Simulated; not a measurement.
# YS: energies, forces and stress near the listed structure

How do energy, forces, pressure and gap of YS change under moves of single atoms, further strains and shifts, swapped elements, distortions that keep the symmetry, other functionals? Each case is one self-consistent run.

Method: DFT PBEsol, scalar-relativistic, plane waves, PAW.

1 further run of the same task is left out (set aside as unsound or not needed).

## Step 1: The structure to begin with

The structure is cubic, space group Fm-3m (No. 225). Conventional cell: a = 5.487 Å, b = 5.487 Å, c = 5.487 Å, α = 90.00°, β = 90.00°, γ = 90.00°. Around Y (site symmetry m-3m) lie 6 S at 2.74 Å. S (site symmetry m-3m) has 6 Y at 2.74 Å as nearest neighbours.

Coordinates:

```
Y S
1.0
     0.00000    2.74365    2.74365
     2.74365    0.00000    2.74365
     2.74365    2.74365    0.00000
Y S
1 1
Direct
  0.50000 0.50000 0.50000
  0.00000 0.00000 0.00000
```

The structure comes from the Crystallography Open Database.

## Step 2: Functional and cell changed: r2SCAN

What differs from the listed cell: strain xx, yy, zz, yz, xz, xy = +2.0, +2.0, +2.0, +0.0, +0.0, +0.0 %.

The input, input.yaml:

```yaml
crystal:
  lattice:
    - [0.0, 2.7998673885, 2.7998673885]
    - [2.7998673885, 0.0, 2.7998673885]
    - [2.7998673885, 2.7998673885, 0.0]
  atoms:
    - { symbol: "Y", position: [0.5, 0.5, 0.5] }
    - { symbol: S, position: [0.0, 0.0, 0.0] }
basis:
  ecutwfc: 500
kpoints:
  mp_grid: { grid: [14, 14, 14] }
hamiltonian:
  xc: r2scan
scf:
  occupations: { method: gaussian, width: 0.1 }
output:
  forces: true
  stress: true
  eigenvalues: true
  populations: true
```

Launch:

```console
$ dft run input.yaml --threads 1 --pin off --max-ram 1331MiB --backend cpu --events-out ev --progress --plain --runs-dir out
```

The log of the run (excerpt; [...] marks lines left out):

```text
Warning: RAYON_NUM_THREADS=1 ignored (pool sized by the plan → 1); use --threads N
[...]
Pseudopotentials: kind: paw
Pseudopotential: Y, paw, valence charge 11, recommended cutoff 500 eV (meta_gga), Y.paw
Pseudopotential: S, paw, valence charge 6, recommended cutoff 500 eV (meta_gga), S.paw
Functional definition: r2SCAN
[...]
Crystal: 2 atoms, lattice volume = 43.898 Å³
Basis set: ecut = 500 eV, 1139 PW (Γ), exchange–correlation on 120×120×120 points (64 copies of the dense FFT grid, shifted against one another)
Bands: 13, of which v1, the nominal top of the filled ones, is band 9 counted from 1 (8 counted from 0)
Symmetry: 48 space group operations
Space group: Fm-3m (ITA 225), of the structure as read, at distance tolerance 3.5e-5 Å
k-points: 104 of 2744
[...]
SCF iter   1: F=—  HF=-4770.020286 eV  |F-HF|=—  |Δ(HF+E_count)|=         —  Δρ=5.41e-3  dr2=1.16e-2  dr2_τ=1.03e-2  ethr=1.77e-3  ⟨swp⟩=5.4  Hψ=7617  notcnv=0
[...]
SCF iter   6: F=-4770.071963 eV  HF=-4770.071963 eV  |F-HF|=9.85e-8  |Δ(HF+E_count)|=   1.38e-6  Δρ=1.07e-5  dr2=6.61e-8  dr2_τ=2.23e-9  ethr=5.88e-10  ⟨swp⟩=4.2  Hψ=5791  notcnv=0
[...]
SCF converged after 6 iterations
Free energy (F): -4770.071963 eV
[...]
E sigma→0 (E₀):  -4770.069034 eV
Entropy (-TS):   -0.005859 eV (-2.929 meV/atom)
Fermi energy:    11.942447 eV
[...]
--- Forces (eV/Å), atoms counted from 1 ---
  atom   1  Y      0.00000000    -0.00000000     0.00000000
  atom   2  S     -0.00000000     0.00000000    -0.00000000
[...]
--- Stress (GPa, compression-positive) ---
       -3.622543      -0.000000      -0.000000
       -0.000000      -3.622543      -0.000000
        0.000000       0.000000      -3.622543
  P = ⅓ Tr σ = -3.6225 GPa (-36.225 kbar)
--- Band table (eV; the first three rows and the last of 104) ---
  k-point 0: bands = ["-33.4172", "-12.6895", "-12.6895", "-12.6895", "-3.9572", "7.9943", "7.9943", "7.9943", "11.7717", "11.7717", "11.7717", "12.5967", "12.5967"]
[...]
--- Löwdin populations: 2 sites ---
  site symbol       q [e]
     0      Y     10.5694
     1      S      6.3472
  spilling = 0.004904 (of n_electrons = 17.000000)
```

Run time: 16 s. Hardware: 1 thread of an x86-64 CPU, shared host; peak memory 0.49 GiB.

Per atom:

| atom | Löwdin electrons |
| --- | --- |
| Y1 | 10.57 |
| S2 | 6.35 |

## Step 3: A run with other settings

input.yaml, as its differences from that of step 2:

```diff
@@ -16,6 +16,7 @@
   occupations: { method: gaussian, width: 0.1 }
+  mixing: { algorithm: broyden, beta: 1.0, ndim: 1, preconditioner: none }
+  max_iter: 50
 output:
   forces: true
+  eigenvalues: true
   stress: true
-  eigenvalues: true
-  populations: true
```

Launch:

```console
$ dft run input.yaml --threads 1 --pin off --max-ram 1331MiB --backend cpu --events-out ev --progress --plain --runs-dir out
```

The log of the run (excerpt; [...] marks lines left out):

```text
Warning: RAYON_NUM_THREADS=1 ignored (pool sized by the plan → 1); use --threads N
[...]
[... 4 set-up lines as earlier in the session ...]
[...]
Crystal: 2 atoms, lattice volume = 43.898 Å³
Basis set: ecut = 500 eV, 1139 PW (Γ), exchange–correlation on 120×120×120 points (64 copies of the dense FFT grid, shifted against one another)
Bands: 13, of which v1, the nominal top of the filled ones, is band 9 counted from 1 (8 counted from 0)
[... 2 set-up lines as earlier in the session ...]
k-points: 104 of 2744
[...]
SCF converged after 8 iterations
Stability not checked: this state was not tested for a lower state beside it, because the mixer in use, unlike msr1, does not test its closes by its own steps (another_mixer; see scf.mixing.algorithm and scf.lower_state_search)
Free energy (F): -4770.071963 eV
[...]
E sigma→0 (E₀):  -4770.069034 eV
Entropy (-TS):   -0.005858 eV (-2.929 meV/atom)
Fermi energy:    11.942517 eV
[...]
--- Forces (eV/Å), atoms counted from 1 ---
  atom   1  Y      0.00000000    -0.00000000     0.00000000
  atom   2  S     -0.00000000    -0.00000000    -0.00000000
[...]
--- Stress (GPa, compression-positive) ---
       -3.623014      -0.000000       0.000000
       -0.000000      -3.623014      -0.000000
       -0.000000      -0.000000      -3.623014
  P = ⅓ Tr σ = -3.6230 GPa (-36.230 kbar)
--- Band table (eV; the first three rows and the last of 104) ---
  k-point 0: bands = ["-33.4172", "-12.6895", "-12.6895", "-12.6895", "-3.9571", "7.9944", "7.9944", "7.9944", "11.7716", "11.7716", "11.7716", "12.5967", "12.5967"]
[...]
```

Wall time 13 s (1 thread of an x86-64 CPU, shared host); peak memory 0.49 GiB.

## Step 4: A look at that input

The run converged and reported no error. Convergence says nothing about whether the input makes sense.

The suspect setting: scf.mixing.algorithm is broyden; scf.mixing.beta is 1.0; scf.mixing.ndim is 1; scf.mixing.preconditioner is none. The risk: mixing too aggressive. Here it did no harm, as the sound run's energy shows (within 1 meV an atom). Several mixing settings were changed at once, so this run can't tell how much each is to blame.

To undo it: delete scf.mixing.algorithm, scf.mixing.beta, scf.mixing.ndim and scf.mixing.preconditioner (the default then holds).

| run | ending | energy change | pressure (GPa) | gap (eV) | force (eV/Å) | cycles | time |
| --- | --- | --- | --- | --- | --- | --- | --- |
| step 2 | converged | 0 | -3.6 | 0.00 | 0.00 | 6 | 16 s |
| altered | converged | 0.0 meV/atom | -3.6 | 0.00 | 0.00 | 8 | 13 s |

With the changed mixing the energy agrees within 0.5 meV/atom. Cost: 8 SCF cycles against 6.

## Step 5: A single atom displaced

What differs from the listed cell: atom 1 (Y) moved by 0.15 Å.

The input, input.yaml:

```yaml
crystal:
  lattice:
    - [0.0, 2.74365, 2.74365]
    - [2.74365, 0.0, 2.74365]
    - [2.74365, 2.74365, 0.0]
  atoms:
    - { symbol: "Y", position: [0.5406228929, 0.5003116287, 0.4637071055] }
    - { symbol: S, position: [0.0, 0.0, 0.0] }
basis:
  ecutwfc: 420
kpoints:
  mp_grid: { grid: [12, 12, 12] }
hamiltonian:
  xc: pbesol
scf:
  occupations: { method: gaussian, width: 0.1 }
output:
  forces: true
  stress: true
  eigenvalues: true
  write_density: true
  write_potential: true
  elf: true
  volumetric_format: npy
```

Launch:

```console
$ dft run input.yaml --threads 1 --pin off --max-ram 1331MiB --backend cpu --events-out ev --progress --plain --runs-dir out
```

The log of the run (excerpt; [...] marks lines left out):

```text
Warning: RAYON_NUM_THREADS=1 ignored (pool sized by the plan → 1); use --threads N
[...]
[... 1 set-up line as earlier in the session ...]
Pseudopotential: Y, paw, valence charge 11, recommended cutoff 420 eV (normal), Y.paw
Pseudopotential: S, paw, valence charge 6, recommended cutoff 420 eV (normal), S.paw
Functional definition: PBEsol
[...]
Crystal: 2 atoms, lattice volume = 41.306 Å³
Basis set: ecut = 420 eV, 869 PW (Γ), exchange–correlation on 54×54×54 points (8 copies of the dense FFT grid, shifted against one another)
Bands: 13, of which v1, the nominal top of the filled ones, is band 9 counted from 1 (8 counted from 0)
Symmetry: 1 space group operations
Space group: P1 (ITA 1), of the structure as read, at distance tolerance 3.5e-5 Å
k-points: 868 of 1728 (time reversal used)
[...]
SCF iter   1: F=—  HF=-4684.185213 eV  |F-HF|=—  |Δ(HF+E_count)|=         —  Δρ=3.59e-3  dr2=7.46e-3  ethr=1.77e-3  ⟨swp⟩=5.6  Hψ=63982  notcnv=0
[...]
SCF iter   6: F=-4684.180241 eV  HF=-4684.180241 eV  |F-HF|=5.18e-8  |Δ(HF+E_count)|=   6.04e-8  Δρ=1.16e-5  dr2=8.81e-8  ethr=5.88e-10  ⟨swp⟩=9.8  Hψ=77553  notcnv=0
[...]
SCF converged after 6 iterations
Free energy (F): -4684.180241 eV
[...]
E sigma→0 (E₀):  -4684.178549 eV
Entropy (-TS):   -0.003384 eV (-1.692 meV/atom)
Fermi energy:    12.310044 eV
[...]
--- Forces (eV/Å), atoms counted from 1 ---
  atom   1  Y      0.72377361    -0.08443196    -0.83070652
  atom   2  S     -0.72376930     0.08443135     0.83070118
[...]
--- Stress (GPa, compression-positive) ---
       -0.203899       0.039421       0.379789
        0.039421      -1.699265      -0.044697
        0.379789      -0.044697       0.239491
  P = ⅓ Tr σ = -0.5546 GPa (-5.546 kbar)
--- Band table (eV; the first three rows and the last of 868) ---
  k-point 0: bands = ["-30.8949", "-10.8749", "-10.8694", "-10.8602", "-2.7607", "8.8196", "8.8291", "8.8346", "12.1143", "12.2336", "12.2798", "13.0355", "13.1229"]
[...]
```

Run time: 93 s. Hardware: 1 thread of an x86-64 CPU, shared host; peak memory 0.79 GiB.

Density in a lattice plane of the grid's cell (edges 3.88 and 3.88 Å, at 0.000 of the third edge), which holds S.

Values in e/Å³, 12 rows by 12 columns:
```
 0.70  0.77  1.10  0.77  0.35  0.16  0.10  0.10  0.17  0.35  0.79  1.07
 1.07  1.10  1.07  0.77  0.39  0.19  0.10  0.09  0.11  0.19  0.41  0.78
 0.59  0.77  0.77  0.58  0.34  0.19  0.11  0.09  0.09  0.11  0.19  0.35
 0.25  0.35  0.39  0.34  0.24  0.16  0.10  0.09  0.08  0.09  0.11  0.16
 0.12  0.16  0.19  0.19  0.16  0.12  0.10  0.09  0.09  0.09  0.09  0.10
 0.09  0.10  0.11  0.11  0.10  0.10  0.09  0.10  0.11  0.11  0.11  0.10
 0.13  0.10  0.09  0.09  0.09  0.09  0.10  0.12  0.16  0.19  0.19  0.16
 0.26  0.17  0.11  0.09  0.08  0.09  0.11  0.16  0.25  0.36  0.40  0.36
 0.60  0.35  0.19  0.11  0.09  0.09  0.11  0.19  0.36  0.60  0.79  0.79
 1.08  0.79  0.41  0.19  0.11  0.09  0.11  0.19  0.40  0.79  1.09  1.12
 0.71  1.06  0.78  0.35  0.16  0.10  0.10  0.16  0.36  0.79  1.12  0.78
-0.04  0.70  1.07  0.59  0.25  0.12  0.09  0.13  0.26  0.60  1.08  0.71
```
Columns run along the first of these edges and rows up along the second, over one cell in 12 and 12 even steps from the bottom left corner. Atoms in the plane (fractional): S at (0.00, 0.00).

ELF in the same plane.

Ten even steps from ' ' (0.02) to '@' (0.85):
```
    ..++%%@@@@@@%%**==::....::--++##@@@@@@%%++::
==::--++%%@@@@@@%%##++--......::==**%%@@@@@@%%##
%%####%%@@@@@@@@@@##++--::......::==**%%@@@@@@@@
@@@@@@@@@@@@@@@@%%##++--::........::--**##@@@@@@
@@@@@@@@@@@@@@@@%%##++--::....  ......--++##%%@@
%%@@@@@@@@@@@@%%%%**++--::..        ....::==**##
**##%%%%%%%%%%####++==--....            ..::--++
--==++**********++==--::......            ....::
..::------====----::::..............      ......
........::::::::................................
............................::::----------::::::
--::::......          ....::--==++++******++++==
**++--::....          ....::==++**##%%%%%%%%####
%%##**==--....        ....--==**##%%@@@@@@@@@@@@
@@@@%%##++--::..      ....--++##%%@@@@@@@@@@@@@@
@@@@@@@@##**--::..    ....--++##%%@@@@@@@@@@@@@@
%%@@@@@@@@%%**--::..  ....::++##%%@@@@@@@@%%####
==##%%@@@@@@%%**--::......::==**%%@@@@@@%%++--::
  ::++%%@@@@@@##++--::....::--**%%@@@@@@%%++..  
    ::**@@@@@@%%##++--......::++##%%@@@@@@**::  
```
Columns run along the first of these edges and rows up along the second, over one cell in 24 and 20 even steps from the bottom left corner. Atoms in the plane (fractional): S at (0.00, 0.00).

Both are smooth fields of the valence electrons: close to the nuclei they are not physical.

Maxima of ELF outside the ion cores: 0.86 in the shell around S, 0.8 Å from S.

Sizes of the forces (eV/Å): Y1 1.11, S2 1.11.

## Step 6: One element swapped, cell strained: S → Te, first probe

The change: Te takes all sites of S, and lengths are scaled by 1.067 as a first guess of the size; strain xx, yy, zz, yz, xz, xy = -0.6, -0.6, -0.6, +0.0, +0.0, +0.0 %.

The input, input.yaml:

```yaml
crystal:
  lattice:
    - [0.0, 2.9098819314, 2.9098819314]
    - [2.9098819314, 0.0, 2.9098819314]
    - [2.9098819314, 2.9098819314, 0.0]
  atoms:
    - { symbol: "Y", position: [0.5, 0.5, 0.5] }
    - { symbol: Te, position: [0.0, 0.0, 0.0] }
basis:
  ecutwfc: 420
kpoints:
  mp_grid: { grid: [6, 6, 6] }
hamiltonian:
  xc: pbesol
scf:
  occupations: { method: gaussian, width: 0.1 }
output:
  forces: true
  stress: true
  eigenvalues: true
```

Launch:

```console
$ dft run input.yaml --threads 1 --pin off --max-ram 1331MiB --backend cpu --events-out ev --progress --plain --runs-dir out
```

The log of the run (excerpt; [...] marks lines left out):

```text
Warning: RAYON_NUM_THREADS=1 ignored (pool sized by the plan → 1); use --threads N
[...]
[... 2 set-up lines as earlier in the session ...]
Pseudopotential: Te, paw, valence charge 16, recommended cutoff 420 eV (normal), Te.paw
[... 1 set-up line as earlier in the session ...]
[...]
Crystal: 2 atoms, lattice volume = 49.278 Å³
Basis set: ecut = 420 eV, 941 PW (Γ), exchange–correlation on 60×60×60 points (8 copies of the dense FFT grid, shifted against one another)
Bands: 18, of which v1, the nominal top of the filled ones, is band 14 counted from 1 (13 counted from 0)
[... 1 set-up line as earlier in the session ...]
Space group: Fm-3m (ITA 225), of the structure as read, at distance tolerance 3.7e-5 Å
k-points: 16 of 216
[...]
SCF iter   1: F=—  HF=-10699.119796 eV  |F-HF|=—  |Δ(HF+E_count)|=         —  Δρ=2.72e-3  dr2=3.70e-3  ethr=1.77e-3  ⟨swp⟩=5.6  Hψ=1470  notcnv=0
[...]
SCF iter   6: F=-10699.117165 eV  HF=-10699.117165 eV  |F-HF|=4.54e-9  |Δ(HF+E_count)|=   8.26e-9  Δρ=3.25e-6  dr2=5.56e-9  ethr=1.47e-10  ⟨swp⟩=3.9  Hψ=1159  notcnv=0
[...]
SCF converged after 6 iterations
Free energy (F): -10699.117165 eV
[...]
E sigma→0 (E₀):  -10699.114594 eV
Entropy (-TS):   -0.005141 eV (-2.570 meV/atom)
Fermi energy:    14.250116 eV
[...]
--- Forces (eV/Å), atoms counted from 1 ---
  atom   1  Y      0.00000000    -0.00000000     0.00000000
  atom   2  Te    -0.00000000     0.00000000    -0.00000000
[...]
--- Stress (GPa, compression-positive) ---
       12.056492       0.000000       0.000000
        0.000000      12.056492       0.000000
        0.000000      -0.000000      12.056492
  P = ⅓ Tr σ = 12.0565 GPa (120.565 kbar)
--- Band table (eV; the first three rows and the last of 16) ---
  k-point 0: bands = ["-28.9994", "-23.6333", "-23.6333", "-23.5929", "-23.5929", "-23.5929", "-9.0788", "-9.0788", "-9.0788", "0.4576", "12.2468", "12.2468", "12.2468", "13.8279", "13.8279", "13.8279", "14.6358", "14.6358"]
[...]
```

Run time: 2.3 s. Hardware: 1 thread of an x86-64 CPU, shared host; peak memory 0.33 GiB.

## Step 7: One element swapped, cell strained: S → Te

input.yaml, as its differences from that of step 6:

```diff
@@ -11,3 +11,3 @@
 kpoints:
-  mp_grid: { grid: [6, 6, 6] }
+  mp_grid: { grid: [12, 12, 12] }
 hamiltonian:
```

Launch:

```console
$ dft run input.yaml --threads 1 --pin off --max-ram 1331MiB --backend cpu --events-out ev --progress --plain --runs-dir out
```

The log of the run (excerpt; [...] marks lines left out):

```text
Warning: RAYON_NUM_THREADS=1 ignored (pool sized by the plan → 1); use --threads N
[...]
[... 4 set-up lines as earlier in the session ...]
[...]
Crystal: 2 atoms, lattice volume = 49.278 Å³
Basis set: ecut = 420 eV, 941 PW (Γ), exchange–correlation on 60×60×60 points (8 copies of the dense FFT grid, shifted against one another)
Bands: 18, of which v1, the nominal top of the filled ones, is band 14 counted from 1 (13 counted from 0)
[... 2 set-up lines as earlier in the session ...]
k-points: 72 of 1728
[...]
SCF iter   1: F=—  HF=-10699.121661 eV  |F-HF|=—  |Δ(HF+E_count)|=         —  Δρ=2.85e-3  dr2=4.44e-3  ethr=1.77e-3  ⟨swp⟩=5.6  Hψ=6616  notcnv=0
[...]
SCF iter   6: F=-10699.118650 eV  HF=-10699.118650 eV  |F-HF|=1.16e-10  |Δ(HF+E_count)|=   2.44e-8  Δρ=3.63e-6  dr2=2.93e-9  ethr=3.26e-10  ⟨swp⟩=4.4  Hψ=5761  notcnv=0
[...]
SCF converged after 6 iterations
Free energy (F): -10699.118650 eV
[...]
E sigma→0 (E₀):  -10699.117272 eV
Entropy (-TS):   -0.002756 eV (-1.378 meV/atom)
Fermi energy:    14.227493 eV
[...]
--- Forces (eV/Å), atoms counted from 1 ---
  atom   1  Y      0.00000000     0.00000000     0.00000000
  atom   2  Te    -0.00000000     0.00000000     0.00000000
[...]
--- Stress (GPa, compression-positive) ---
       11.961782       0.000000       0.000000
        0.000000      11.961782      -0.000000
        0.000000      -0.000000      11.961782
  P = ⅓ Tr σ = 11.9618 GPa (119.618 kbar)
--- Band table (eV; the first three rows and the last of 72) ---
  k-point 0: bands = ["-28.9911", "-23.6498", "-23.6498", "-23.6094", "-23.6094", "-23.6094", "-9.0711", "-9.0711", "-9.0711", "0.4504", "12.2399", "12.2399", "12.2399", "13.8302", "13.8302", "13.8302", "14.6381", "14.6381"]
[...]
```

It took 6.4 s on 1 thread of an x86-64 CPU, shared host; peak memory 0.38 GiB.

[end of part 1 of 2]
